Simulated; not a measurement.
# Si3IrRu: what a guessed cell relaxes into, part 2 of 2

The task: take a trial cell of Si3IrRu to zero force and stress.

DFT PBE, scalar-relativistic, plane waves, PAW. Earlier steps stand in the parts before.

## 4. Spin check on a coarse mesh

File input.yaml:

```yaml
crystal:
  lattice:
    - [4.5504172808, 0.0, 0.0]
    - [0.0, 4.5504172808, 0.0]
    - [0.0, 0.0, 4.5504172808]
  atoms:
    - { symbol: Si, position: [0.5, 0.0, 0.0] }
    - { symbol: Si, position: [0.0, 0.5, 0.0] }
    - { symbol: Si, position: [0.0, 0.0, 0.5] }
    - { symbol: Ru, position: [0.5, 0.5, 0.5], spin: 1.0 }
    - { symbol: Ir, position: [0.0, 0.0, 0.0], spin: 1.0 }
basis:
  ecutwfc: 420
kpoints:
  mp_grid: { grid: [4, 4, 4] }
hamiltonian:
  xc: pbe
scf:
  occupations: { method: gaussian, width: 0.1 }
  lower_state_search: "off"
output:
  forces: true
  stress: true
  eigenvalues: true
  populations: true
magnetization:
  spin_polarized: true
```

Started as:

```
> dft run input.yaml --threads 1 --pin off --max-ram 2560MiB --backend cpu --events-out ev --progress --plain --runs-dir out
```

Log (excerpt; [...] marks lines left out):

```text
[...]
SCF converged after 16 iterations
Magnetization: 1.2700 μB (23.1350 up, 21.8650 down)
Absolute magnetization: 1.7655 μB (∫|ρ↑−ρ↓|, with the PAW one-centre terms)
Spin contamination: 0.1013 ħ² per cell (⟨S²⟩ above its minimum at these occupations)
Per-site moments (μB) at R_I (Å): [(-0.002725019584259177, 0.9385235641649999), (-0.0027250195842594568, 0.9385235641649999), (-0.0027250195842591124, 0.9385235641649999), (1.340010472395897, 1.3272727530488786), (-0.05983757501957603, 0.9385235641649999)]
Free energy (F): -19716.573568 eV
[...]
E sigma→0 (E₀):  -19716.555623 eV
Entropy (-TS):   -0.035889 eV (-7.178 meV/atom)
Fermi energy:    11.288191 eV
[...]
--- Forces (eV/Å), atoms counted from 1 ---
  atom   1  Si    -0.00000000    -0.00000000     0.00000000
  atom   2  Si     0.00000000     0.00000000    -0.00000000
  atom   3  Si     0.00000000     0.00000000    -0.00000000
  atom   4  Ru     0.00000000    -0.00000000     0.00000000
  atom   5  Ir    -0.00000000     0.00000000     0.00000000
[...]
--- Stress (GPa, compression-positive) ---
        1.528042       0.000000      -0.000000
        0.000000       1.528042       0.000000
        0.000000       0.000000       1.528042
  P = ⅓ Tr σ = 1.5280 GPa (15.280 kbar)
--- Band table (eV; the first three rows and the last of 20) ---
[...]
--- Löwdin populations: 5 sites ---
  site symbol       q [e]    m [muB]
     0     Si      3.9504    -0.0384
     1     Si      3.9504    -0.0384
     2     Si      3.9504    -0.0384
     3     Ru     16.1108     1.4508
     4     Ir     16.7033    -0.0646
  spilling = 0.007436 (of n_electrons = 45.000000)
```

It took 6.9 s on 1 thread of Arm Neoverse V1, shared host; peak memory 0.37 GiB.

Per atom:

```csv
atom,moment in the atom's sphere (μB),Löwdin electrons
Si1,0.00,3.95
Si2,0.00,3.95
Si3,0.00,3.95
Ru4,1.34,16.11
Ir5,-0.06,16.70
```

The Löwdin counts miss 0.33 of the 45 electrons, which the atomic orbitals do not span, so they are no charges.

The same cell is solved with trial moments on Ir and Ru. The largest site moment that stays is 1.34 μB and the cell's total 1.27 μB. The workflow keeps spin only above 0.25 μB on a site, so spin is kept from here on.

## 5. Final relaxation

The end of the coarse run is made exact in the group found at a tolerance of 0.06 Å and reduced to its primitive cell.

File input.yaml:

```yaml
crystal:
  lattice:
    - [4.5504172808, 0.0, 0.0]
    - [0.0, 4.5504172808, 0.0]
    - [0.0, 0.0, 4.5504172808]
  atoms:
    - { symbol: Si, position: [0.5, 0.0, 0.0] }
    - { symbol: Si, position: [0.0, 0.5, 0.0] }
    - { symbol: Si, position: [0.0, 0.0, 0.5] }
    - { symbol: Ru, position: [0.5, 0.5, 0.5], spin: 1.47 }
    - { symbol: Ir, position: [0.0, 0.0, 0.0] }
basis:
  ecutwfc: 420
kpoints:
  mp_grid: { grid: [8, 8, 8] }
hamiltonian:
  xc: pbe
scf:
  occupations: { method: gaussian, width: 0.1 }
output:
  forces: true
  stress: true
  eigenvalues: true
  populations: true
magnetization:
  spin_polarized: true
relax:
  adjacent_minimum: "off"
  f_tol: 0.01
  max_steps: 80
  cell: { stress_tol: 0.05 }
```

Started as:

```
> dft run input.yaml --threads 1 --pin off --max-ram 2560MiB --backend cpu --events-out ev --progress --plain --runs-dir out
```

Log (excerpt; [...] marks lines left out):

```text
Warning: RAYON_NUM_THREADS=1 ignored (pool sized by the plan → 1); use --threads N
[...]
Pseudopotentials: kind: paw
Pseudopotential: Si, paw, valence charge 4, recommended cutoff 420 eV (normal), Si.paw
Pseudopotential: Ru, paw, valence charge 16, recommended cutoff 420 eV (normal), Ru.paw
Pseudopotential: Ir, paw, valence charge 17, recommended cutoff 420 eV (normal), Ir.paw
Functional definition: PBE
[...]
Crystal: 5 atoms, lattice volume = 94.222 Å³
Basis set: ecut = 420 eV, 1839 PW (Γ), exchange–correlation on 64×64×64 points (8 copies of the dense FFT grid, shifted against one another)
Bands: 29, of which v1, the nominal top of the filled ones, is band 23 counted from 1 (22 counted from 0)
Symmetry: 48 space group operations
Space group: Pm-3m (ITA 221), of the structure as read, at distance tolerance 4.6e-5 Å
[...]
  F+E_penalty+E_count = -19716.69200935 eV   max|allowed force component| = 1.470e-29 eV/Å   (the final SCF, on the basis selected at the relaxed cell)
  cell:  # Å, volume = 95.1063 Å³
    - [4.5646041667476895, 1.2789378536946488e-34, 1.2839532962581572e-34]
    - [1.2789378536946488e-34, 4.5646041667476895, 0.0]
    - [1.2839532962581572e-34, 0.0, 4.5646041667476895]
  atoms:
    - { symbol: Si, position: [0.5, -1.9288394765846537e-38, 3.3065819598592536e-38] }
    - { symbol: Si, position: [-8.542003396303161e-38, 0.5, -2.204387973239532e-38] }
    - { symbol: Si, position: [-8.542003396303161e-38, 4.959872939788947e-38, 0.5] }
    - { symbol: Ru, position: [0.5, 0.5, 0.5] }
    - { symbol: Ir, position: [-9.919745879577894e-38, -2.273275097403267e-38, 5.51096993309883e-39] }
--- Löwdin populations: 5 sites ---
  site symbol       q [e]    m [muB]
     0     Si      3.9444    -0.0785
     1     Si      3.9444    -0.0785
     2     Si      3.9444    -0.0785
     3     Ru     16.1288     1.1798
     4     Ir     16.7021    -0.0832
  spilling = 0.007466 (of n_electrons = 45.000000)
```

Run time: 49 s. Hardware: 1 thread of Arm Neoverse V1, shared host; peak memory 0.47 GiB.

The steps of the relaxation:

| step | E - E(step 1) (eV/cell) | largest force component (eV/Å) | pressure (GPa) | volume (Å³) |
| --- | --- | --- | --- | --- |
| 1 | 0.0000 | 0.0000 | 1.06 | 94.22 |
| 2 | -0.0028 | 0.0000 | 0.03 | 95.11 |
| 3 | -0.0030 | 0.0000 | 0.03 | 95.11 |

Step 1 is the start. Step 3 repeats the geometry before it on a plane-wave basis chosen anew for that cell, so its energy need not be comparable with the rows above.

|  | before | after | change |
| --- | --- | --- | --- |
| a (Å) | 4.550 | 4.565 | +0.3 % |
| b (Å) | 4.550 | 4.565 | +0.3 % |
| c (Å) | 4.550 | 4.565 | +0.3 % |
| volume (Å³/atom) | 18.84 | 19.02 | +0.9 % |
| shortest distance (Å) | 2.275 | 2.282 | +0.3 % |
| space group (0.01 Å) | Pm-3m | Pm-3m | same |

Forces and stress were held to the start's 48 operations: a distortion of lower symmetry was not tested.

Per atom:

```csv
atom,moment in the atom's sphere (μB),Löwdin electrons
Si1,-0.02,3.94
Si2,-0.02,3.94
Si3,-0.02,3.94
Ru4,1.10,16.13
Ir5,-0.08,16.70
```

The Löwdin counts miss 0.34 of the 45 electrons, which the atomic orbitals do not span, so they are no charges.

## 6. Summary of results

This closing draws on all 2 parts. Changes of volume or cell count from the first structure of part 1.

```
                              quantity                                                                      value
symmetry at the end (tolerance 0.05 Å)                                                space group Pm-3m (No. 221)
                     conventional cell  a = 4.565 Å, b = 4.565 Å, c = 4.565 Å, α = 90.00°, β = 90.00°, γ = 90.00°
                                volume                                                              19.02 Å³/atom
              energy over the elements                                                              +0.95 eV/atom
                       gap on the mesh                                                               none (metal)
                          total moment                                                               0.85 μB/cell
```

What this shows: The space group Pm-3m (No. 221) is kept, and the volume per atom grows by 47.8 % from the first guess. With a positive formation energy it can't be a ground state. No finished test with a distortion of lower symmetry is shown, so the end may be a saddle point. Spin-orbit coupling is left out for Ir. Other magnetic orders were not searched.
